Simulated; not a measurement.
# CoO (Fm-3m): seeking the equilibrium cell

Aim: the volume at which the pressure of CoO (Fm-3m) vanishes.

Computed with an electronic-structure code (DFT PBE+U (U_eff = 3.3 eV on Co 3d), scalar-relativistic, plane waves, PAW, unless a step's input says otherwise).

1 further run of the same task is left out (for a known fault of the program).

### Step 1. Starting point

The structure is cubic, space group Fm-3m (No. 225). The conventional cell has a = 4.263 Å, b = 4.263 Å, c = 4.263 Å, α = 90.00°, β = 90.00°, γ = 90.00°. Co (site symmetry m-3m) is surrounded by 6 O at 2.13 Å. Around O (site symmetry m-3m) lie 6 Co at 2.13 Å.

Coordinates:

```
Co O
1.0
     0.00000    2.13150    2.13150
     2.13150    0.00000    2.13150
     2.13150    2.13150    0.00000
Co O
1 1
Direct
  0.00000 0.00000 0.00000
  0.50000 0.50000 0.50000
```

The moments start at Co 3.00 μB.

### Step 2. First run, at the start cell

File input.yaml:

```yaml
crystal:
  lattice:
    - [0.0, 2.1315, 2.1315]
    - [2.1315, 0.0, 2.1315]
    - [2.1315, 2.1315, 0.0]
  atoms:
    - { symbol: Co, position: [0.0, 0.0, 0.0], spin: 3.0 }
    - { symbol: O, position: [0.5, 0.5, 0.5] }
basis:
  ecutwfc: 420
  ecutrho_ratio: 4
kpoints:
  mp_grid: { grid: [6, 6, 6] }
hamiltonian:
  xc: pbe
  hubbard: { sites: [{ species: Co, l: d, u_eff: 3.3 }] }
scf:
  occupations: { method: gaussian, width: 0.05 }
output:
  forces: true
  stress: true
  eigenvalues: true
  populations: true
  hubbard: { sites: [{ species: Co, l: d }] }
magnetization:
  spin_polarized: true
```

Launch:

```bash
$ dft run input.yaml --threads 4 --pin off --max-ram 10240MiB --backend cpu --events-out ev --progress --plain --runs-dir out
```

The program printed:

```text
Warning: RAYON_NUM_THREADS=4 ignored (pool sized by the plan → 4); use --threads N
Co: projections on atomic orbitals take those of the free atom [Ne] 3s2 3p6 3d7 4s2, of charge +0.00 (hamiltonian.pseudopotentials.projection_atoms); the dataset's partial waves leave at most 1.4e-6 of an orbital's norm unspanned inside its sphere
O: projections on atomic orbitals take those of the free atom [He] 2s2 2p4, of charge +0.00 (hamiltonian.pseudopotentials.projection_atoms); the dataset's partial waves leave at most 1.9e-8 of an orbital's norm unspanned inside its sphere
Engine: dft, x86_64-unknown-linux-gnu
Pseudopotentials: kind: paw
Pseudopotential: Co, paw, valence charge 17, recommended cutoff 420 eV (normal), Co.paw
Pseudopotential: O, paw, valence charge 6, recommended cutoff 420 eV (normal), O.paw
Functional definition: PBE
  parameter kappa = 0.804
  parameter beta = 0.06672455060314922
  exchange = pbe_x(kappa = kappa, mu = beta*pi^2/3)
  correlation = pbe_c(beta = beta)
Crystal: 2 atoms, lattice volume = 19.368 Å³
Basis set: ecut = 420 eV, 339 PW (Γ), exchange–correlation on 48×48×48 points (8 copies of the dense FFT grid, shifted against one another)
Bands: 17, of which v1, the nominal top of the filled ones, is band 12 counted from 1 (11 counted from 0)
Symmetry: 48 space group operations
Space group: Fm-3m (ITA 225), of the structure as read, at distance tolerance 2.7e-5 Å
Magnetic group: BNS 225.116 (UNI 1618), of the structure as read, at distance tolerance 2.7e-5 Å
k-points: 16 of 216
Non-local potential: Co, projectors of the file, l = 0: 3, l = 1: 2, l = 2: 3, l = 3: 1
Non-local potential: O, projectors of the file, l = 0: 2, l = 1: 2, l = 2: 1
PAW form: soft (Blöchl's): semilocal exchange-correlation on the pseudo side does not see the compensation charge
PAW one-centre angular grid: Co, 590 points (default); XC on 64 Gauss nodes
PAW one-centre angular grid: O, 110 points (default); XC on 64 Gauss nodes
Initial density: superposition of atomic densities (chi_scale 0.1, normalization cell, long waves kept (reshape's long-wave potential 0.00 eV rms))
Starting moments: Σ|m| = 3 μB on 1 of 2 sites
Initial wavefunctions: pseudopotential atomic-orbital guess
Functional: x = pbe(κ = 0.804, μ = 0.2195149727645171), c = pbe(β = 0.06672455060314922)
SCF iter   1: F=—  HF=-5691.801297 eV  |F-HF|=—  |Δ(HF+E_count)|=         —  Δρ=3.43e-1 (↑9.81e-2 ↓3.43e-1)  dr2=2.75e1  dr2_m=3.48e0  M=1.672 μB ∫|m|=1.672 μB  β_m=0.30  ethr=3.10e-3  ⟨swp⟩=5.6  Hψ=2361  notcnv=0
preconditioner: auto → none  [metal: Δε(μ)=0.021 eV  Ē_g=14.585 eV  σ=0.050 eV  W_gap=0.23  n_scr=8 (ndim 8)  ℏωp=32.7 eV  f_vac=0.000  D(μ)=4.34/eV (n_scr^D=64)  sad-step TF]
SCF iter   2: F=—  HF=-5690.171503 eV  |F-HF|=—  |Δ(HF+E_count)|=    1.63e0  Δρ=1.08e-1 (↑5.97e-2 ↓1.08e-1)  dr2=1.56e0  dr2_m=6.00e-1  M=3.000 μB ∫|m|=3.001 μB  β_m=1.00  ethr=3.10e-3  ⟨swp⟩=3.0  Hψ=1453  notcnv=0  defer=25
SCF iter   3: F=—  HF=-5690.042399 eV  |F-HF|=—  |Δ(HF+E_count)|=   1.29e-1  Δρ=3.64e-2 (↑3.64e-2 ↓3.37e-2)  dr2=3.55e-1  dr2_m=6.28e-3  M=3.000 μB ∫|m|=3.009 μB  β_m=1.00  ethr=3.10e-3  ⟨swp⟩=2.6  Hψ=1187  notcnv=0  defer=19
SCF iter   4: F=—  HF=-5690.279866 eV  |F-HF|=—  |Δ(HF+E_count)|=   2.37e-1  Δρ=1.36e-2 (↑1.08e-2 ↓1.36e-2)  dr2=2.88e-2  dr2_m=6.75e-3  M=2.961 μB ∫|m|=2.973 μB  β_m=0.30  ethr=1.54e-3  ⟨swp⟩=2.2  Hψ=1077  notcnv=0  defer=22
Mixer restart at iter 4: flushing history
spin-set hold released at iteration 4 (site moments contracting): the magnetisation degrees of freedom join the quasi-Newton model from the next iteration; the mixer history was flushed
SCF iter   5: F=—  HF=-5690.417388 eV  |F-HF|=—  |Δ(HF+E_count)|=   1.38e-1  Δρ=1.11e-2 (↑8.97e-3 ↓1.11e-2)  dr2=3.46e-2  dr2_m=1.00e-3  M=3.000 μB ∫|m|=3.014 μB  β_m=0.57  ethr=1.25e-4  ⟨swp⟩=2.5  Hψ=1026  notcnv=0  defer=22
SCF iter   6: F=—  HF=-5690.549066 eV  |F-HF|=—  |Δ(HF+E_count)|=   1.32e-1  Δρ=2.98e-2 (↑1.70e-2 ↓2.98e-2)  dr2=1.38e-1  dr2_m=6.28e-2  M=2.773 μB ∫|m|=2.791 μB  β_m=0.54  ethr=1.25e-4  ⟨swp⟩=2.2  Hψ=1032  notcnv=0  defer=22
SCF iter   7: F=—  HF=-5690.580592 eV  |F-HF|=—  |Δ(HF+E_count)|=   3.15e-2  Δρ=1.47e-2 (↑1.02e-2 ↓1.47e-2)  dr2=2.13e-2  dr2_m=2.23e-2  M=2.773 μB ∫|m|=2.793 μB  β_m=0.77  ethr=1.25e-4  ⟨swp⟩=2.0  Hψ=1092  notcnv=0  defer=22
SCF iter   8: F=—  HF=-5690.584822 eV  |F-HF|=—  |Δ(HF+E_count)|=   4.23e-3  Δρ=1.15e-2 (↑6.68e-3 ↓1.15e-2)  dr2=1.07e-2  dr2_m=1.24e-2  M=2.708 μB ∫|m|=2.726 μB  β_m=0.88  ethr=9.25e-5  ⟨swp⟩=2.1  Hψ=711  notcnv=0  defer=22
SCF iter   9: F=—  HF=-5690.586530 eV  |F-HF|=—  |Δ(HF+E_count)|=   1.71e-3  Δρ=3.37e-3 (↑2.35e-3 ↓3.37e-3)  dr2=2.36e-3  dr2_m=8.41e-4  M=2.704 μB ∫|m|=2.718 μB  β_m=0.89  ethr=4.66e-5  ⟨swp⟩=2.2  Hψ=709  notcnv=0  defer=22
SCF iter  10: F=—  HF=-5690.586269 eV  |F-HF|=—  |Δ(HF+E_count)|=   2.61e-4  Δρ=1.29e-3 (↑1.29e-3 ↓1.15e-3)  dr2=1.72e-4  dr2_m=2.16e-4  M=2.704 μB ∫|m|=2.717 μB  β_m=0.72  ethr=1.02e-5  ⟨swp⟩=2.0  Hψ=705  notcnv=0  defer=22
SCF iter  11: F=—  HF=-5690.586295 eV  |F-HF|=—  |Δ(HF+E_count)|=   2.56e-5  Δρ=2.93e-4 (↑2.40e-4 ↓2.93e-4)  dr2=1.42e-6  dr2_m=1.24e-5  M=2.704 μB ∫|m|=2.717 μB  β_m=0.76  ethr=7.47e-7  ⟨swp⟩=1.6  Hψ=608  notcnv=0  defer=22
SCF iter  12: F=—  HF=-5690.586297 eV  |F-HF|=—  |Δ(HF+E_count)|=   2.69e-6  Δρ=3.35e-5 (↑2.85e-5 ↓3.35e-5)  dr2=2.31e-7  dr2_m=9.87e-8  M=2.704 μB ∫|m|=2.717 μB  β_m=0.86  ethr=6.19e-9  ⟨swp⟩=2.0  Hψ=766  notcnv=0  defer=22
SCF iter  13: F=—  HF=-5690.586297 eV  |F-HF|=—  |Δ(HF+E_count)|=   2.79e-8  Δρ=3.34e-5 (↑1.78e-5 ↓3.34e-5)  dr2=1.45e-7  dr2_m=8.69e-8  M=2.704 μB ∫|m|=2.717 μB  β_m=0.93  ethr=4.35e-10  ⟨swp⟩=6.8  Hψ=2207  notcnv=0
SCF iter  14: F=-5690.586297 eV  HF=-5690.586297 eV  |F-HF|=3.43e-9  |Δ(HF+E_count)|=   3.40e-9  Δρ=5.46e-6 (↑2.52e-6 ↓5.46e-6)  dr2=4.56e-9  dr2_m=2.09e-9  M=2.704 μB ∫|m|=2.717 μB  ethr=4.35e-10  ⟨swp⟩=3.5  Hψ=1612  notcnv=0
SCF 1 converged in 14 iterations: F = -5690.586297 eV  dr2 = 4.56e-9
Symmetry: 12 space group operations
k-points: 32 of 216
Initial density: read from a saved state, or passed on in memory by an earlier SCF of this step, an earlier step, the calling program or the single point that the run made first
Starting moments: Σ|m| = 3 μB on 1 of 2 sites; this step starts from the density that it was given
SCF iter   1: F=—  HF=-5691.164214 eV  |F-HF|=—  |Δ(HF+E_count)|=         —  Δρ=9.61e-2 (↑2.19e-2 ↓9.61e-2)  dr2=4.43e-1  dr2_m=4.67e-1  M=3.000 μB ∫|m|=3.003 μB  ethr=4.35e-6  ⟨swp⟩=1.1  Hψ=7659  notcnv=0
preconditioner: auto → none  [insulator: Δε(μ)=0.974 eV  Ē_g=14.684 eV  σ=0.050 eV  W_gap=1.00  n_scr=8 (ndim 8)  ℏωp=32.7 eV  f_vac=0.000  D(μ)=0.00/eV (n_scr^D=0)  ε∞_Penn≈6.0]
SCF iter   2: F=—  HF=-5691.395467 eV  |F-HF|=—  |Δ(HF+E_count)|=         —  Δρ=4.99e-3 (↑4.99e-3 ↓2.85e-3)  dr2=4.06e-3  dr2_m=8.86e-4  M=3.000 μB ∫|m|=3.007 μB  ethr=4.35e-6  ⟨swp⟩=1.1  Hψ=6452  notcnv=0
SCF iter   3: F=—  HF=-5691.396237 eV  |F-HF|=—  |Δ(HF+E_count)|=   7.69e-4  Δρ=8.13e-4 (↑8.13e-4 ↓6.39e-4)  dr2=1.32e-4  dr2_m=3.15e-6  M=3.000 μB ∫|m|=3.008 μB  ethr=4.35e-6  ⟨swp⟩=1.0  Hψ=3414  notcnv=0
SCF iter   4: F=—  HF=-5691.396160 eV  |F-HF|=—  |Δ(HF+E_count)|=   7.65e-5  Δρ=4.54e-5 (↑3.74e-5 ↓4.54e-5)  dr2=4.64e-7  dr2_m=1.21e-7  M=3.000 μB ∫|m|=3.008 μB  ethr=5.76e-7  ⟨swp⟩=1.0  Hψ=2432  notcnv=0
SCF iter   5: F=-5691.396161 eV  HF=-5691.396161 eV  |F-HF|=2.58e-8  |Δ(HF+E_count)|=   4.67e-7  Δρ=9.48e-6 (↑9.48e-6 ↓4.75e-6)  dr2=1.87e-8  dr2_m=1.27e-9  M=3.000 μB ∫|m|=3.008 μB  ethr=4.35e-10  ⟨swp⟩=1.2  Hψ=3121  notcnv=0
SCF iter   6: F=-5691.396161 eV  HF=-5691.396161 eV  |F-HF|=2.57e-8  |Δ(HF+E_count)|=  2.09e-11  Δρ=9.46e-6 (↑9.46e-6 ↓4.79e-6)  dr2=1.87e-8  dr2_m=1.25e-9  M=3.000 μB ∫|m|=3.008 μB  ethr=8.13e-11  ⟨swp⟩=1.0  Hψ=3431  notcnv=0
SCF 2 converged in 6 iterations: F = -5691.396161 eV  dr2 = 1.87e-8
iter 1 solved again at ethr=9.71e-9 eV; its pass at ethr=3.10e-3 eV (dr2=2.23e-6 eV) is discarded
SCF iter   1: F=—  HF=-5691.396161 eV  |F-HF|=—  |Δ(HF+E_count)|=         —  Δρ=9.38e-6 (↑9.38e-6 ↓4.96e-6)  dr2=1.90e-8  dr2_m=1.18e-9  M=3.000 μB ∫|m|=3.008 μB  β_m=0.30  ethr=9.71e-9  ⟨swp⟩=3.1  Hψ=8098  notcnv=0
preconditioner: auto → none  [insulator: Δε(μ)=1.244 eV  Ē_g=14.765 eV  σ=0.050 eV  W_gap=1.00  n_scr=8 (ndim 8)  ℏωp=32.7 eV  f_vac=0.000  D(μ)=0.00/eV (n_scr^D=0)  ε∞_Penn≈5.9]
SCF iter   2: F=-5691.396161 eV  HF=-5691.396161 eV  |F-HF|=1.16e-9  |Δ(HF+E_count)|=   5.73e-9  Δρ=3.33e-6 (↑2.39e-6 ↓3.33e-6)  dr2=2.34e-9  dr2_m=7.79e-10  M=3.000 μB ∫|m|=3.008 μB  ethr=8.24e-11  ⟨swp⟩=5.5  Hψ=3947  notcnv=0
SCF 3 converged in 2 iterations: F = -5691.396161 eV  dr2 = 2.34e-9
Symmetry: 4 space group operations
k-points: 68 of 216
Initial wavefunctions: those read from a saved state, or passed on in memory by an earlier step or the calling program
iter 1 solved again at ethr=1.02e-11 eV; its pass at ethr=4.35e-6 eV (dr2=2.34e-9 eV) is discarded
SCF iter   1: F=—  HF=-5691.396161 eV  |F-HF|=—  |Δ(HF+E_count)|=         —  Δρ=3.33e-6 (↑2.40e-6 ↓3.33e-6)  dr2=2.34e-9  dr2_m=7.80e-10  M=3.000 μB ∫|m|=3.008 μB  ethr=1.02e-11  ⟨swp⟩=1.0  Hψ=13676  notcnv=0
SCF iter   2: F=—  HF=-5691.396160 eV  |F-HF|=—  |Δ(HF+E_count)|=   3.50e-7  Δρ=4.38e-5 (↑3.31e-5 ↓4.38e-5)  dr2=4.64e-7  dr2_m=4.53e-8  M=3.000 μB ∫|m|=3.008 μB  ethr=4.35e-6  ⟨swp⟩=1.0  Hψ=9942  notcnv=0
SCF iter   3: F=-5691.396161 eV  HF=-5691.396161 eV  |F-HF|=1.68e-8  |Δ(HF+E_count)|=   3.54e-7  Δρ=6.67e-6 (↑5.46e-6 ↓6.67e-6)  dr2=1.74e-8  dr2_m=2.22e-10  M=3.000 μB ∫|m|=3.008 μB  ethr=4.35e-10  ⟨swp⟩=1.1  Hψ=5206  notcnv=0
an SCF along what the orbitals of the run's state read of its open shells (or to have them read: on a GPU, or by another smearing), with 44 of the crystal's symmetry operations given up (68 k-points in place of 16), reached no lower state that the run goes on to. This is no proof of a minimum
SCF converged after 2 iterations
Magnetization: 3.0000 μB (13.0000 up, 10.0000 down)
Absolute magnetization: 3.0060 μB (∫|ρ↑−ρ↓|, with the PAW one-centre terms)
Spin contamination: 0.0032 ħ² per cell (⟨S²⟩ above its minimum at these occupations)
Per-site moments (μB) at R_I (Å): [(2.600296570319501, 0.87924375), (0.23179526853217147, 0.87924375)]
Free energy (F): -5691.396161 eV
Harris-Foulkes:  -5691.396161 eV  (|F-HF|=1.16e-9)
Internal energy: -5691.396161 eV  (E = F + TS)
E sigma→0 (E₀):  -5691.396161 eV
Fermi energy:    14.085215 eV
--- Per-component energies (eV) ---
  E_band       = -317.720513
  E_kinetic    = 617.296433
  E_local      = -3435.727677  (includes V_loc(G=0)·N_el)
  E_nonlocal   = 514.790903
  E_hartree    = 1409.801887
  E_xc         = -228.820090
  E_vxc        = -294.030813  (∫ρ·V_xc dr)
  E_hubbard    = 0.513905  (on-site DFT+U / exact-exchange correction)
  E_vhub       = -10.988283  (the Hubbard potential's part of the band-sum identity)
  E_paw        = -1677.188992  (= ΣΔE_a)
  E_vpaw       = -528.668155  (= ΣTr[D̂ρ^β])
  E_aug_tail   = 0.002535  (compensation charges beyond the density's cutoff)
  E_ewald      = -2892.065066
  E_smearing   = -0.000000  (= −TS)
  E_closure    = -0.000000  (closes the sum)
  Σ components = -5691.396161   (vs F -5691.396161, Δ=0.00e0)
--- Forces (eV/Å), atoms counted from 1 ---
  atom   1  Co     0.00000000     0.00000000    -0.00000000
  atom   2  O      0.00000000     0.00000000    -0.00000000
  max |Σ_I F_I| component: 5.05e-29 eV/Å
--- Stress (GPa, compression-positive) ---
        8.170031      -0.673213      -0.673213
       -0.673213       8.170031      -0.673213
       -0.673213      -0.673213       8.170031
  P = ⅓ Tr σ = 8.1700 GPa (81.700 kbar)
--- Band table (eV; the first three rows and the last of 64) ---
  k-point 0 ↑: bands = ["-83.2996", "-47.0832", "-46.2945", "-46.2945", "-6.0653", "8.0392", "8.6888", "8.6888", "9.3217", "9.3217", "11.0276", "11.0926", "11.0926", "14.7992", "30.4861", "31.5308", "31.9041"]
  k-point 1 ↑: bands = ["-83.2988", "-47.0854", "-46.3029", "-46.2957", "-5.7791", "7.8292", "8.0726", "8.1536", "8.6646", "9.4088", "10.4709", "11.8096", "11.9040", "16.4471", "27.0730", "30.3909", "30.6619"]
  k-point 2 ↑: bands = ["-83.2977", "-47.0896", "-46.3196", "-46.2983", "-5.1366", "6.3363", "7.0878", "7.2214", "8.7213", "9.7682", "10.6725", "12.8957", "13.0023", "18.4160", "24.0334", "27.9824", "28.1937"]
  k-point 31 ↓: bands = ["-80.0201", "-43.5817", "-43.2639", "-43.2639", "-4.3764", "6.5892", "9.7108", "9.7108", "11.7202", "11.7202", "15.8291", "17.5621", "17.5621", "19.2209", "24.1085", "27.6444", "27.6444"]
Occupation matrices written to <dir>
--- Löwdin populations: 2 sites ---
  site symbol       q [e]    m [muB]
     0     Co     15.8038     2.6983
     1      O      7.0693     0.2966
  spilling = 0.005518 (of n_electrons = 23.000000)
--- Occupation matrices: 1 shell (run DFT+U table (all-electron-ortho-atomic); ε = 1.31e-2) ---
  Co0 d_3D: site group Oh (m-3m)
  Co0 d_3D up     Tr n = 4.9890  λ = 0.996 0.996 0.998 0.998 0.999  [5× z2 0.20 (T2g 0.60) T2g(0.60)]
  Co0 d_3D dn     Tr n = 2.2935  λ = 0.053 0.132 0.132 0.989 0.989  [xz 0.33 (T2g 1.00) T2g(1.00) | 2× z2 0.48 (Eg 0.96) Eg(0.96) | 2× xz 0.32 (T2g 0.96) T2g(0.96)]
  Tr n, λ and their labels are of the run-group-symmetrised matrices; stabiliser: 12 of 96 elements of G0×{1,Θ} (closed), max defect 2.8e-15 at τ = 2.8e-3
```

It took 9.9 s on 4 threads of Intel Xeon Platinum 8259CL at 2.50GHz (Skylake/Cascade Lake), shared host; peak memory 0.46 GiB.

This gives: volume 9.684 Å³/atom, pressure 8.17 GPa, mesh gap 1.24 eV, moments in the atoms' spheres Co 2.60; O 0.23 μB.

### Step 3. The same volume, run 2

input.yaml, as its differences from that of step 2:

```diff
@@ -12,3 +12,3 @@
 kpoints:
-  mp_grid: { grid: [6, 6, 6] }
+  mp_grid: { grid: [10, 10, 10] }
 hamiltonian:
@@ -18,2 +18,3 @@
   occupations: { method: gaussian, width: 0.05 }
+  lower_state_search: "off"
 output:
@@ -26 +27,7 @@
   spin_polarized: true
+checkpoint:
+  read: start.run
+  write: ck
+  compress: false
+  write_wavefunctions: false
+  write_every: 100000
```

start.run holds the state that an earlier run reached from these same starting moments.

Launch:

```bash
$ dft run input.yaml --threads 4 --pin off --max-ram 10240MiB --backend cpu --events-out ev --progress --plain --runs-dir out
```

The program printed:

```text
checkpoint.read: the saved state is not known to keep all of this run's symmetry; the run is made under 12 of its 48 symmetry operations, on 116 k-points of its mesh in the place of 47
Warning: RAYON_NUM_THREADS=4 ignored (pool sized by the plan → 4); use --threads N
Co: projections on atomic orbitals take those of the free atom [Ne] 3s2 3p6 3d7 4s2, of charge +0.00 (hamiltonian.pseudopotentials.projection_atoms); the dataset's partial waves leave at most 1.4e-6 of an orbital's norm unspanned inside its sphere
O: projections on atomic orbitals take those of the free atom [He] 2s2 2p4, of charge +0.00 (hamiltonian.pseudopotentials.projection_atoms); the dataset's partial waves leave at most 1.9e-8 of an orbital's norm unspanned inside its sphere
[... 9 set-up lines as earlier in the session ...]
Crystal: 2 atoms, lattice volume = 19.368 Å³
Basis set: ecut = 420 eV, 339 PW (Γ), exchange–correlation on 48×48×48 points (8 copies of the dense FFT grid, shifted against one another)
Bands: 17, of which v1, the nominal top of the filled ones, is band 12 counted from 1 (11 counted from 0)
[... 1 set-up line as earlier in the session ...]
k-points: 116 of 1000
[... 6 set-up lines as earlier in the session ...]
Stability of the state it starts from, as read at its close in the collinear treatment: not read negative (lowest Ritz value 0.44 of the free energy's curvature over one without interaction, by its minimisation under the symmetry group of the SCF that read it); nothing settles its magnetic order
Starting moments: Σ|m| = 3 μB on 1 of 2 sites; this step starts from the density that it was given
[... 2 set-up lines as earlier in the session ...]
iter 1 solved again at ethr=6.23e-9 eV; its pass at ethr=3.10e-3 eV (dr2=1.43e-6 eV) is discarded
SCF iter   1: F=—  HF=-5691.397067 eV  |F-HF|=—  |Δ(HF+E_count)|=         —  Δρ=4.75e-5 (↑4.75e-5 ↓1.81e-5)  dr2=7.11e-7  dr2_m=5.23e-8  M=3.000 μB ∫|m|=3.008 μB  β_m=0.30  ethr=6.23e-9  ⟨swp⟩=3.3  Hψ=29336  notcnv=0
preconditioner: auto → none  [insulator: Δε(μ)=1.244 eV  Ē_g=14.761 eV  σ=0.050 eV  W_gap=1.00  n_scr=8 (ndim 8)  ℏωp=32.7 eV  f_vac=0.000  D(μ)=0.00/eV (n_scr^D=0)  ε∞_Penn≈5.9]
SCF iter   2: F=-5691.397067 eV  HF=-5691.397067 eV  |F-HF|=1.12e-8  |Δ(HF+E_count)|=   1.18e-7  Δρ=2.54e-5 (↑2.42e-5 ↓2.54e-5)  dr2=9.63e-8  dr2_m=4.43e-8  M=3.000 μB ∫|m|=3.008 μB  ethr=4.35e-10  ⟨swp⟩=4.1  Hψ=16346  notcnv=0
SCF 1 converged in 2 iterations: F = -5691.397067 eV  dr2 = 9.63e-8
SCF converged after 2 iterations
Magnetization: 3.0000 μB (13.0000 up, 10.0000 down)
Absolute magnetization: 3.0060 μB (∫|ρ↑−ρ↓|, with the PAW one-centre terms)
Spin contamination: 0.0032 ħ² per cell (⟨S²⟩ above its minimum at these occupations)
Per-site moments (μB) at R_I (Å): [(2.60030816572092, 0.87924375), (0.2315866954247921, 0.87924375)]
Free energy (F): -5691.397067 eV
Harris-Foulkes:  -5691.397067 eV  (|F-HF|=1.12e-8)
Internal energy: -5691.397067 eV  (E = F + TS)
E sigma→0 (E₀):  -5691.397067 eV
Fermi energy:    14.085034 eV
--- Per-component energies (eV) ---
  E_band       = -317.724658
  E_kinetic    = 617.293001
  E_local      = -3435.702148  (includes V_loc(G=0)·N_el)
  E_nonlocal   = 514.783377
  E_hartree    = 1409.782276
  E_xc         = -228.821405
  E_vxc        = -294.032586  (∫ρ·V_xc dr)
  E_hubbard    = 0.513914  (on-site DFT+U / exact-exchange correction)
  E_vhub       = -10.988240  (the Hubbard potential's part of the band-sum identity)
  E_paw        = -1677.183551  (= ΣΔE_a)
  E_vpaw       = -528.662127  (= ΣTr[D̂ρ^β])
  E_aug_tail   = 0.002535  (compensation charges beyond the density's cutoff)
  E_ewald      = -2892.065066
  E_smearing   = -0.000000  (= −TS)
  E_closure    = 0.000000  (closes the sum)
  Σ components = -5691.397067   (vs F -5691.397067, Δ=0.00e0)
--- Forces (eV/Å), atoms counted from 1 ---
  atom   1  Co     0.00000000    -0.00000000    -0.00000000
  atom   2  O      0.00000000     0.00000000    -0.00000000
  max |Σ_I F_I| component: 3.79e-29 eV/Å
--- Stress (GPa, compression-positive) ---
        8.166877      -0.672891      -0.672891
       -0.672891       8.166877      -0.672891
       -0.672891      -0.672891       8.166877
  P = ⅓ Tr σ = 8.1669 GPa (81.669 kbar)
--- Band table (eV; the first three rows and the last of 232) ---
  k-point 0 ↑: bands = ["-83.2994", "-47.0831", "-46.2943", "-46.2943", "-6.0659", "8.0394", "8.6889", "8.6889", "9.3218", "9.3218", "11.0268", "11.0918", "11.0918", "14.7989", "30.4859", "31.5307", "31.9040"]
  k-point 1 ↑: bands = ["-83.2992", "-47.0839", "-46.2976", "-46.2948", "-5.9589", "8.0159", "8.4331", "8.4414", "9.0722", "9.3276", "10.6847", "11.3690", "11.4478", "15.5356", "28.6673", "31.1897", "31.5018"]
  k-point 2 ↑: bands = ["-83.2985", "-47.0861", "-46.3060", "-46.2961", "-5.6650", "7.6560", "7.8801", "7.8848", "8.5772", "9.4713", "10.4519", "12.0448", "12.1444", "16.9174", "26.3217", "29.8868", "30.1403"]
  k-point 115 ↓: bands = ["-80.0199", "-43.5815", "-43.2637", "-43.2637", "-4.3772", "6.5888", "9.7102", "9.7102", "11.7204", "11.7204", "15.8291", "17.5619", "17.5619", "19.2209", "24.1080", "27.6445", "27.6445"]
Occupation matrices written to <dir>
--- Löwdin populations: 2 sites ---
  site symbol       q [e]    m [muB]
     0     Co     15.8039     2.6984
     1      O      7.0691     0.2964
  spilling = 0.005521 (of n_electrons = 23.000000)
--- Occupation matrices: 1 shell (run DFT+U table (all-electron-ortho-atomic); ε = 2.00e-2, under-converged) ---
  Co0 d_3D: site group Oh (m-3m)
  Co0 d_3D up     Tr n = 4.9889  λ = 0.996 0.996 0.998 0.998 0.999  [5× z2 0.20 (T2g 0.60) T2g(0.60)]
  Co0 d_3D dn     Tr n = 2.2935  λ = 0.053 0.132 0.132 0.989 0.989  [xz 0.33 (T2g 1.00) T2g(1.00) | 2× z2 0.48 (Eg 0.96) Eg(0.96) | 2× xz 0.32 (T2g 0.96) T2g(0.96)]
  Tr n, λ and their labels are of the run-group-symmetrised matrices; stabiliser: 12 of 96 elements of G0×{1,Θ} (closed), max defect 2.8e-15 at τ = 1.3e-2
```

It took 6.3 s on 4 threads of Intel Xeon Platinum 8259CL at 2.50GHz (Skylake/Cascade Lake), shared host; peak memory 0.43 GiB.

Result: volume 9.684 Å³/atom, pressure 8.17 GPa, gap on the mesh 1.24 eV, moments in the atoms' spheres Co 2.60; O 0.23 μB.

(Part 1 of 2 ends here.)
